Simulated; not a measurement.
**Ionisation energy and size from La⁺ to Gd⁺**

How do ionisation energy and radius run along this set of elements? Each needs two runs, the species and its ion; the difference of their energies is the Δ-SCF value.

Program: a radial shooting solver on a logarithmic mesh, Libxc functionals. Level of theory: Dirac Kohn-Sham, LDA (Slater exchange, Perdew-Wang correlation), spin-unpolarised, spherical densities, finite nucleus; open shells fill j = l - 1/2 first. These are calculated values, not measurements, unless marked.

### Step 1. What is computed

- species: La⁺, Ce⁺, Pr⁺, Nd⁺, Pm⁺, Sm⁺, Eu⁺, Gd⁺
- runs: 16, each species and its next ion

### Step 2. La⁺, [Xe] 5d2

Input:

```text
Z 57
configuration [Xe] 5d2
relativity Dirac
functional lda,pw
spin unpolarised
j_filling energy
nucleus finite rms 4.855 fm
c 137.035999084
```

### Step 3. La²⁺, [Xe] 5d1

Settings, as their differences from step 2:

```diff
@@ -1,3 +1,3 @@
 Z 57
-configuration [Xe] 5d2
+configuration [Xe] 5d1
 relativity Dirac
```

### Step 4. Ce⁺, [Xe] 4f1 5d2

Input:

```text
Z 58
configuration [Xe] 4f1 5d2
relativity Dirac
functional lda,pw
spin unpolarised
j_filling energy
nucleus finite rms 4.8771 fm
c 137.035999084
```

### Step 5. Ce²⁺, [Xe] 4f2

Settings, as their differences from step 4:

```diff
@@ -1,3 +1,3 @@
 Z 58
-configuration [Xe] 4f1 5d2
+configuration [Xe] 4f2
 relativity Dirac
```

### Step 6. Pr⁺, [Xe] 4f3 6s1

Input:

```text
Z 59
configuration [Xe] 4f3 6s1
relativity Dirac
functional lda,pw
spin unpolarised
j_filling energy
nucleus finite rms 4.8919 fm
c 137.035999084
```

### Step 7. Pr²⁺, [Xe] 4f3

Settings, as their differences from step 6:

```diff
@@ -1,3 +1,3 @@
 Z 59
-configuration [Xe] 4f3 6s1
+configuration [Xe] 4f3
 relativity Dirac
```

### Step 8. Nd⁺, [Xe] 4f4 6s1

Input:

```text
Z 60
configuration [Xe] 4f4 6s1
relativity Dirac
functional lda,pw
spin unpolarised
j_filling energy
nucleus finite rms 4.9123 fm
c 137.035999084
```

### Step 9. Nd²⁺, [Xe] 4f4

Settings, as their differences from step 8:

```diff
@@ -1,3 +1,3 @@
 Z 60
-configuration [Xe] 4f4 6s1
+configuration [Xe] 4f4
 relativity Dirac
```

### Step 10. Pm⁺, [Xe] 4f5 6s1

Input:

```text
Z 61
configuration [Xe] 4f5 6s1
relativity Dirac
functional lda,pw
spin unpolarised
j_filling energy
nucleus finite rms 4.962 fm
c 137.035999084
```

### Step 11. Pm²⁺, [Xe] 4f5

Settings, as their differences from step 10:

```diff
@@ -1,3 +1,3 @@
 Z 61
-configuration [Xe] 4f5 6s1
+configuration [Xe] 4f5
 relativity Dirac
```

### Step 12. Sm⁺, [Xe] 4f6 6s1

Input:

```text
Z 62
configuration [Xe] 4f6 6s1
relativity Dirac
functional lda,pw
spin unpolarised
j_filling energy
nucleus finite rms 5.0819 fm
c 137.035999084
```

### Step 13. Sm²⁺, [Xe] 4f6

Settings, as their differences from step 12:

```diff
@@ -1,3 +1,3 @@
 Z 62
-configuration [Xe] 4f6 6s1
+configuration [Xe] 4f6
 relativity Dirac
```

### Step 14. Eu⁺, [Xe] 4f7 6s1

Input:

```text
Z 63
configuration [Xe] 4f7 6s1
relativity Dirac
functional lda,pw
spin unpolarised
j_filling energy
nucleus finite rms 5.1115 fm
c 137.035999084
```

### Step 15. Eu²⁺, [Xe] 4f7

Settings, as their differences from step 14:

```diff
@@ -1,3 +1,3 @@
 Z 63
-configuration [Xe] 4f7 6s1
+configuration [Xe] 4f7
 relativity Dirac
```

### Step 16. Gd⁺, [Xe] 4f7 5d1 6s1

Input:

```text
Z 64
configuration [Xe] 4f7 5d1 6s1
relativity Dirac
functional lda,pw
spin unpolarised
j_filling energy
nucleus finite rms 5.1569 fm
c 137.035999084
```

### Step 17. Gd²⁺, [Xe] 4f7 5d1

Settings, as their differences from step 16:

```diff
@@ -1,3 +1,3 @@
 Z 64
-configuration [Xe] 4f7 5d1 6s1
+configuration [Xe] 4f7 5d1
 relativity Dirac
```

Before running it: what results should come out? Wanted: for each run, species; configuration; Δ-SCF; NIST; −ε(HOMO); its level; widest level; its <r>.

**Answer**, as computed:

| species | configuration | Δ-SCF (eV) | NIST (eV) | −ε(HOMO) (eV) | its level | widest level | its <r> (bohr) |
| --- | --- | --- | --- | --- | --- | --- | --- |
| La⁺ | [Xe] 5d2 | 11.080 | 11.185 (exp.) | 7.415 | 5d3/2 | 5d3/2 | 2.87 |
| Ce⁺ | [Xe] 4f1 5d2 | 9.713 | 10.96 (semi-emp.) | 7.462 | 5d3/2 | 5d3/2 | 2.82 |
| Pr⁺ | [Xe] 4f3 6s1 | 10.813 | 10.63 (semi-emp.) | 7.385 | 4f5/2 | 6s1/2 | 4.03 |
| Nd⁺ | [Xe] 4f4 6s1 | 10.975 | 10.78 (semi-emp.) | 8.008 | 4f5/2 | 6s1/2 | 3.97 |
| Pm⁺ | [Xe] 4f5 6s1 | 11.128 | 10.94 (semi-emp.) | 8.518 | 4f5/2 | 6s1/2 | 3.92 |
| Sm⁺ | [Xe] 4f6 6s1 | 11.277 | 11.08 (semi-emp.) | 8.665 | 6s1/2 | 6s1/2 | 3.86 |
| Eu⁺ | [Xe] 4f7 6s1 | 11.426 | 11.24 (semi-emp.) | 8.723 | 4f7/2 | 6s1/2 | 3.81 |
| Gd⁺ | [Xe] 4f7 5d1 6s1 | 12.334 | 12.08 (semi-emp.) | 8.772 | 5d3/2 | 6s1/2 | 3.63 |

What this shows: Reference values: NIST Atomic Spectra Database (exp. measured, semi-emp. semi-empirical, theory a theoretical value adopted there). By these runs, which need not match the measured order, Gd⁺ holds its electron most tightly (12.334 eV) and Ce⁺ least (9.713 eV); the widest outer orbital is the 6s1/2 of Pr⁺. The Δ-SCF values miss the measured or semi-empirical entries by -0.2 % in the signed mean; the largest miss is -11.3 % (Ce⁺). For Pr⁺, Nd⁺, Pm⁺, Eu⁺, Gd⁺ the highest level isn't the widest one, so −ε(HOMO) and <r> belong to different orbitals, and Δ-SCF follows the ion's typed configuration. Spin polarisation and multiplet splitting are left out, so open shells lie too high by an amount that depends on their filling.

**Sources of the measured values.**

NIST Atomic Spectra Database reports: ionisation energy of La⁺ 11.185 eV.

Cost: 16 timed runs behind this took 0.19 to 0.28 s of wall time each (median 0.21 s), on one thread (processor not recorded).
